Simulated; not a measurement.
# MoS2: further runs on a relaxed guess

The task, for MoS2: compute bands, density of states and charges, tighten the relaxation, test it by its phonons and repeat the electronic structure at other levels of theory.

The COD entry's cell or inner coordinates are ideal or old and differ from later refinements, so a difference from it is no clean test against experiment.

Method: DFT PBE, scalar-relativistic, plane waves, PAW, unless a step names another level.

2 further runs of the same task are left out: 1 that didn't finish, 1 set aside as unsound or not needed.

## Step 1: Starting point

It takes space group R-3m (No. 166, trigonal). Conventional cell: a = 3.193 Å, b = 3.193 Å, c = 20.290 Å, α = 90.00°, β = 90.00°, γ = 120.00°. Mo (site symmetry -3m) has 6 S at 2.43 Å as nearest neighbours. Around S (site symmetry 3m) lie 3 Mo at 2.43 Å.

Structure file:

```
Mo S
1.0
     1.59659    0.92179    6.76335
    -1.59659    0.92179    6.76335
     0.00000   -1.84358    6.76335
Mo S
1 2
Direct
  0.00000 0.00000 0.00000
  0.74471 0.74471 0.74471
  0.25529 0.25529 0.25529
```

At a tolerance of 0.05 Å it has space group R-3m (No. 166); it has 19.91 Å³/atom, an uncorrected energy of -0.62 eV/atom over the elements.

## Step 2: Bands, states and charges

input.yaml reads:

```yaml
crystal:
  lattice:
    - [1.5965900338, 0.9217916858, 6.763345833]
    - [-1.5965900338, 0.9217916858, 6.763345833]
    - [0.0, -1.8435833715, 6.763345833]
  atoms:
    - { symbol: Mo, position: [0.0, 0.0, 0.0] }
    - { symbol: S, position: [0.7447139149, 0.7447139149, 0.7447139149] }
    - { symbol: S, position: [0.2552860851, 0.2552860851, 0.2552860851] }
basis:
  ecutwfc: 420
kpoints:
  mp_grid: { grid: [18, 18, 18] }
  band_path:
    path:
      - [[0.0, 0.0, 0.0], [0.5, 0.5, 0.5], [0.82094961, 0.17905039, 0.5]]
      - [[0.5, -0.17905039, 0.17905039], [0.5, 0.0, 0.0], [0.0, 0.0, 0.0], [0.33952519, -0.33952519, 0.0]]
      - [[0.66047481, 0.0, 0.33952519], [0.5, 0.0, 0.5], [0.0, 0.0, 0.0]]
    npoints: 14
hamiltonian:
  xc: pbe
scf:
  occupations: { method: gaussian, width: 0.1 }
  n_extra_bands: 7
output:
  forces: true
  stress: true
  eigenvalues: true
  populations: true
  dos: { projected: true, de: 0.02, nscf_kmesh: { grid: [22, 22, 22] } }
  bader: true
  write_density: true
  write_potential: true
  elf: true
  volumetric_format: npy
```

Run with:

```bash
dft run input.yaml --threads 1 --pin off --max-ram 2560MiB --backend cpu --events-out ev --progress --plain --runs-dir out
```

What it wrote:

```text
Warning: RAYON_NUM_THREADS=1 ignored (pool sized by the plan → 1); use --threads N
basis.fft_grid_basis auto: the FFT boxes are laid along the combinations [[1, -1, 0], [0, 1, 0], [0, -1, 1]] of the cell's own vectors, 3.193, 7.010 and 3.193 Å long. The dense box has 24×48×24 points. Along the cell's own vectors, as sized, it would have 48×48×48, 4.00 times as many. Of the 12 symmetry operations that the crystal satisfies within crystal.symmetry.tolerance (time reversal apart; of a slab, those that keep its plane) the dense box along the cell's own vectors carries 12, and the one as laid loses 8 of those. basis.fft_grid_basis: typed keeps the cell's own vectors: state it where this run's energies or levels are differenced outside the engine with another run's, or held beside a run that keeps those vectors. Those combinations have planes normal to reciprocal vector 3, as the cell's own vectors have. Each planar average written beside output.write_density, output.write_potential has a row for each plane of the box: 24. The volumetric files lie along those combinations, not along the cell's own vectors: a cube or XSF file states them, and fields.json those of NumPy files.
scf.n_extra_bands = 7 over 13 filled bands (N_el = 26.0): the run solves 20 bands
Engine: dft, x86_64-unknown-linux-gnu
Pseudopotentials: kind: paw
Pseudopotential: Mo, paw, valence charge 14, recommended cutoff 420 eV (normal), Mo.paw
Pseudopotential: S, paw, valence charge 6, recommended cutoff 420 eV (normal), S.paw
Functional definition: PBE
  parameter kappa = 0.804
  parameter beta = 0.06672455060314922
  exchange = pbe_x(kappa = kappa, mu = beta*pi^2/3)
  correlation = pbe_c(beta = beta)
Crystal: 3 atoms, lattice volume = 59.723 Å³
Basis set: ecut = 420 eV, 1175 PW (Γ), FFT grids on a1−a2, a2, −a2+a3, exchange–correlation on 48×96×48 points (8 copies of the dense FFT grid, shifted against one another)
Bands: 20, of which v1, the nominal top of the filled ones, is band 13 counted from 1 (12 counted from 0)
Symmetry: 12 space group operations
Space group: R-3m (ITA 166), of the structure as read, at distance tolerance 3.9e-5 Å
k-points: 580 of 5832
Non-local potential: Mo, projectors of the file, l = 0: 3, l = 1: 2, l = 2: 2, l = 3: 1
Non-local potential: S, projectors of the file, l = 0: 2, l = 1: 2, l = 2: 2
PAW form: soft (Blöchl's): semilocal exchange-correlation on the pseudo side does not see the compensation charge
PAW one-centre angular grid: Mo, 590 points (default); XC on 64 Gauss nodes
PAW one-centre angular grid: S, 110 points (default); XC on 64 Gauss nodes
Initial density: superposition of atomic densities (neutral atoms: chi_scale 0, normalization atom), corrected by the library's trained network
Initial wavefunctions: pseudopotential atomic-orbital guess
Functional: x = pbe(κ = 0.804, μ = 0.2195149727645171), c = pbe(β = 0.06672455060314922)
SCF iter   1: F=—  HF=-6761.995171 eV  |F-HF|=—  |Δ(HF+E_count)|=         —  Δρ=5.42e-3  dr2=1.93e-2  ethr=1.77e-3  ⟨swp⟩=6.0  Hψ=63964  notcnv=0  defer=4
preconditioner: auto → LDOS  [metal: Δε(μ)=0.004 eV  Ē_g=10.079 eV  σ=0.100 eV  W_gap=0.02  n_scr=16 (ndim 8)  ℏωp=20.4 eV  f_vac=0.088  D(μ)=1.05/eV (n_scr^D=2)  β→1.0]
SCF iter   2: F=—  HF=-6761.995457 eV  |F-HF|=—  |Δ(HF+E_count)|=   2.86e-4  Δρ=2.39e-3  dr2=9.90e-3  ethr=7.41e-5  ⟨swp⟩=2.5  Hψ=23760  notcnv=0  defer=59
SCF iter   3: F=—  HF=-6761.993849 eV  |F-HF|=—  |Δ(HF+E_count)|=   1.61e-3  Δρ=4.22e-4  dr2=2.99e-4  ethr=3.81e-5  ⟨swp⟩=2.2  Hψ=13454  notcnv=0  defer=59
SCF iter   4: F=—  HF=-6761.993819 eV  |F-HF|=—  |Δ(HF+E_count)|=   2.99e-5  Δρ=1.08e-4  dr2=5.51e-6  ethr=1.15e-6  ⟨swp⟩=2.0  Hψ=14689  notcnv=0  defer=59
SCF iter   5: F=—  HF=-6761.993822 eV  |F-HF|=—  |Δ(HF+E_count)|=   3.54e-6  Δρ=1.76e-5  dr2=1.41e-7  ethr=2.12e-8  ⟨swp⟩=2.0  Hψ=15378  notcnv=0  defer=61
SCF iter   6: F=-6761.993823 eV  HF=-6761.993823 eV  |F-HF|=5.47e-9  |Δ(HF+E_count)|=   1.92e-7  Δρ=2.81e-6  dr2=3.68e-9  ethr=3.85e-10  ⟨swp⟩=14.1  Hψ=86941  notcnv=0
SCF 1 converged in 6 iterations: F = -6761.993823 eV  dr2 = 3.68e-9
NSCF: frozen V_eff on 101 k-points
NSCF: frozen V_eff on 1024 k-points
SCF converged after 6 iterations
Free energy (F): -6761.993823 eV
Harris-Foulkes:  -6761.993823 eV  (|F-HF|=5.47e-9)
Internal energy: -6761.988224 eV  (E = F + TS)
E sigma→0 (E₀):  -6761.991023 eV
Entropy (-TS):   -0.005598 eV (-1.866 meV/atom)
Fermi energy:    9.442318 eV
--- Per-component energies (eV) ---
  E_band       = -197.871419
  E_kinetic    = 653.999380
  E_local      = -2359.291921  (includes V_loc(G=0)·N_el)
  E_nonlocal   = 199.354985
  E_hartree    = 932.464606
  E_xc         = -377.447789
  E_vxc        = -403.567468  (∫ρ·V_xc dr)
  E_paw        = -4401.488339  (= ΣΔE_a)
  E_vpaw       = -153.293692  (= ΣTr[D̂ρ^β])
  E_aug_tail   = 0.000050  (compensation charges beyond the density's cutoff)
  E_ewald      = -1409.579196
  E_smearing   = -0.005598  (= −TS)
  E_closure    = 0.000000  (closes the sum)
  Σ components = -6761.993823   (vs F -6761.993823, Δ=0.00e0)
--- Forces (eV/Å), atoms counted from 1 ---
  atom   1  Mo     0.00000000     0.00000000    -0.00000000
  atom   2  S      0.00000000     0.00000000     0.00005995
  atom   3  S      0.00000000    -0.00000000    -0.00005995
  max |Σ_I F_I| component: 1.06e-30 eV/Å
--- Stress (GPa, compression-positive) ---
        0.001218       0.000000       0.000000
        0.000000       0.001218       0.000000
        0.000000       0.000000       0.002800
  P = ⅓ Tr σ = 0.0017 GPa (0.017 kbar)
--- Band table (eV; the first three rows and the last of 580) ---
  k-point 0: bands = ["-52.3824", "-26.4215", "-26.3529", "-26.3529", "-5.3964", "-4.1486", "2.8780", "5.5955", "5.5955", "7.1186", "8.2209", "8.5212", "8.5212", "9.2242", "9.2242", "12.5947", "12.5947", "15.2754", "15.6800", "18.7583"]
  k-point 1: bands = ["-52.3813", "-26.4193", "-26.3638", "-26.3554", "-5.3483", "-4.1349", "2.9414", "5.4274", "5.6233", "7.2321", "8.1176", "8.3084", "8.3264", "9.3226", "9.4305", "12.4352", "12.5654", "15.4245", "15.9350", "18.5888"]
  k-point 2: bands = ["-52.3782", "-26.4132", "-26.3952", "-26.3626", "-5.2071", "-4.0944", "3.1250", "5.0722", "5.6951", "7.2961", "7.5926", "7.9618", "8.3011", "9.4602", "9.7573", "12.1153", "12.5023", "15.7871", "16.5261", "18.3716"]
  k-point 579: bands = ["-52.3824", "-26.4215", "-26.3529", "-26.3529", "-5.3095", "-4.2883", "3.3387", "5.6000", "5.6000", "5.9547", "8.5241", "8.5241", "8.9414", "9.1949", "9.1949", "12.6305", "12.6305", "15.3917", "16.9171", "17.3854"]
--- Löwdin populations: 3 sites ---
  site symbol       q [e]
     0     Mo     13.6273
     1      S      6.0896
     2      S      6.0896
  spilling = 0.007444 (of n_electrons = 26.000000)
--- Bader charges: 3 sites ---
  site symbol  charge [e]  shift [e]
     0     Mo      1.2996     0.0016
     1      S     -0.6498     0.0008
     2      S     -0.6498     0.0008
  estimated error of the sums over rays = 2.4e-4 e
```

It took 97 s on 1 thread of Intel Xeon at 2.70GHz, shared host; peak memory 1 GiB.

Per atom:

```
atom  Löwdin electrons  Bader charge (e)  Bader volume (Å³)
 Mo1             13.63             +1.30               12.6
  S2              6.09             -0.65               23.6
  S3              6.09             -0.65               23.6
```

The Löwdin counts miss 0.19 of the 26 electrons, which the atomic orbitals do not span, so they are no charges.

From bands.tsv, the levels nearest the Fermi level at the path's corners, in eV from the Fermi level:

| point | band 10 | band 11 | band 12 | band 13 | band 14 | band 15 | band 16 | band 17 |
| --- | --- | --- | --- | --- | --- | --- | --- | --- |
| Γ | -2.32 | -1.22 | -0.92 | -0.92 | -0.22 | -0.22 | 3.15 | 3.15 |
| T | -3.49 | -0.92 | -0.92 | -0.50 | -0.25 | -0.25 | 3.19 | 3.19 |
| H2 | -4.09 | -3.80 | -3.54 | 0.32 | 0.53 | 0.86 | 3.15 | 3.21 |
| H0 | -4.09 | -3.80 | -3.54 | 0.32 | 0.53 | 0.86 | 3.15 | 3.21 |
| L | -4.03 | -2.80 | -2.02 | -1.56 | 1.04 | 1.81 | 3.27 | 3.94 |
| Γ | -2.32 | -1.22 | -0.92 | -0.92 | -0.22 | -0.22 | 3.15 | 3.15 |
| S0 | -3.98 | -3.89 | -3.56 | 0.36 | 0.57 | 0.80 | 3.14 | 3.20 |
| S2 | -3.98 | -3.89 | -3.56 | 0.36 | 0.57 | 0.80 | 3.14 | 3.20 |
| F | -4.01 | -2.85 | -2.13 | -1.63 | 1.04 | 1.70 | 3.43 | 4.53 |
| Γ | -2.32 | -1.22 | -0.92 | -0.92 | -0.22 | -0.22 | 3.15 | 3.15 |

States per cell in windows of 1 eV, from dos.tsv and pdos.tsv (zero at the Fermi level):

```csv
from,to,total,Mo 4d,S 3p
-6,-5,2.70,0.80,1.73
-5,-4,2.88,0.95,1.70
-4,-3,2.51,0.90,1.47
-3,-2,2.41,0.52,1.76
-2,-1,1.46,0.65,0.77
-1,0,1.16,0.66,0.47
0,1,2.50,1.50,0.93
1,2,1.53,1.19,0.28
2,3,1.87,0.89,0.78
3,4,1.67,0.74,0.73
4,5,0.45,0.18,0.16
5,6,0.44,0.02,0.03
```

Below -6 eV lie 13 or so more states.

Axes a, b and c in the maps are those of this run's conventional cell (a, b, c = 3.193, 3.193, 20.290 Å).

Density in a lattice plane of the grid's cell (edges 3.19 and 20.29 Å, at 0.000 of the third edge), which holds Mo and S.

Values in e/Å³, 12 rows by 6 columns:
```
0.12 0.18 0.39 0.56 0.39 0.18
0.03 0.02 0.02 0.02 0.02 0.02
0.22 1.05 0.41 0.14 0.41 1.05
0.19 0.23 0.46 0.86 0.46 0.22
0.06 0.13 0.39 0.63 0.39 0.13
0.01 0.01 0.02 0.02 0.02 0.01
0.06 0.13 0.39 0.63 0.39 0.13
0.19 0.22 0.46 0.86 0.46 0.23
0.22 1.05 0.41 0.14 0.41 1.05
0.03 0.02 0.02 0.02 0.02 0.02
0.12 0.18 0.39 0.56 0.39 0.18
6.29 4.57 0.50 0.22 0.50 4.57
```
Columns run along the first of these edges and rows up along the second, over one cell in 6 and 12 even steps from the bottom left corner. Atoms in the plane (fractional): Mo at (0.00, 0.00), S at (0.00, 0.74), S at (0.00, 0.26).

ELF in the same plane.

Ten even steps from '0' (0.00) to '9' (0.92):
```
225752
027872
000200
993039
077177
773137
111211
027872
016861
000000
016861
027872
111211
773137
077177
993039
000200
027872
225752
272327
```
Columns run along the first of these edges and rows up along the second, over one cell in 6 and 20 even steps from the bottom left corner. Atoms in the plane (fractional): Mo at (0.00, 0.00), S at (0.00, 0.74), S at (0.00, 0.26).

Both are smooth fields of the valence electrons: close to the nuclei they are not physical.

The highest ELF values outside the cores: 0.95 beside S, off the lines to its neighbours, 0.8 Å from S; 0.86 on the S–Mo line, 0.8 Å from S.

## Step 3: Changing settings: mp_grid.grid [22, 22, 22], mixing.algorithm msr1, mixing.beta 0.05, mixing.ndim 16, accuracy low, ecutwfc left out

input.yaml reads:

```yaml
crystal:
  lattice:
    - [1.5965900338, 0.9217916858, 6.763345833]
    - [-1.5965900338, 0.9217916858, 6.763345833]
    - [0.0, -1.8435833715, 6.763345833]
  atoms:
    - { symbol: Mo, position: [0.0, 0.0, 0.0] }
    - { symbol: S, position: [0.7447139149, 0.7447139149, 0.7447139149] }
    - { symbol: S, position: [0.2552860851, 0.2552860851, 0.2552860851] }
kpoints:
  mp_grid: { grid: [22, 22, 22] }
hamiltonian:
  xc: pbe
scf:
  occupations: { method: gaussian, width: 0.1 }
  mixing: { algorithm: msr1, beta: 0.05, ndim: 16 }
output:
  forces: true
  eigenvalues: true
  stress: true
accuracy: low
```

Run with:

```bash
dft run input.yaml --threads 1 --pin off --max-ram 2560MiB --backend cpu --events-out ev --progress --plain --runs-dir out
```

What it wrote (excerpt; [...] marks lines left out):

```text
Warning: RAYON_NUM_THREADS=1 ignored (pool sized by the plan → 1); use --threads N
[...]
[... 4 set-up lines as earlier in the session ...]
[...]
Crystal: 3 atoms, lattice volume = 59.723 Å³
[...]
  atom   3  S      0.00000000    -0.00000000    -0.00217071
[...]
--- Stress (GPa, compression-positive) ---
       -0.010694       0.000000       0.000000
        0.000000      -0.010694       0.000000
        0.000000       0.000000       0.015957
  P = ⅓ Tr σ = -0.0018 GPa (-0.018 kbar)
--- Band table (eV; the first three rows and the last of 1024) ---
  k-point 0: bands = ["-52.3814", "-26.4206", "-26.3520", "-26.3520", "-5.3968", "-4.1492", "2.8781", "5.5957", "5.5957", "7.1184", "8.2212", "8.5217", "8.5217", "9.2236", "9.2236", "12.5946", "12.5946"]
[...]
```

Run time: 47 s. Hardware: 1 thread of Intel Xeon at 2.70GHz, shared host; peak memory 1 GiB.

| run | ending | energy change | pressure (GPa) | gap (eV) | force (eV/Å) | cycles | time |
| --- | --- | --- | --- | --- | --- | --- | --- |
| step 2 | converged | 0 | 0.0 | 0.00 | 0.00 | 6 | 97 s |
| variant | converged | +0.2 meV/atom | 0.0 | 0.00 | 0.00 | 7 | 47 s |

Changing the k-point mesh, mixing and accuracy level hardly moves the energy: +0.2 meV/atom.

[end of part 1 of 3]
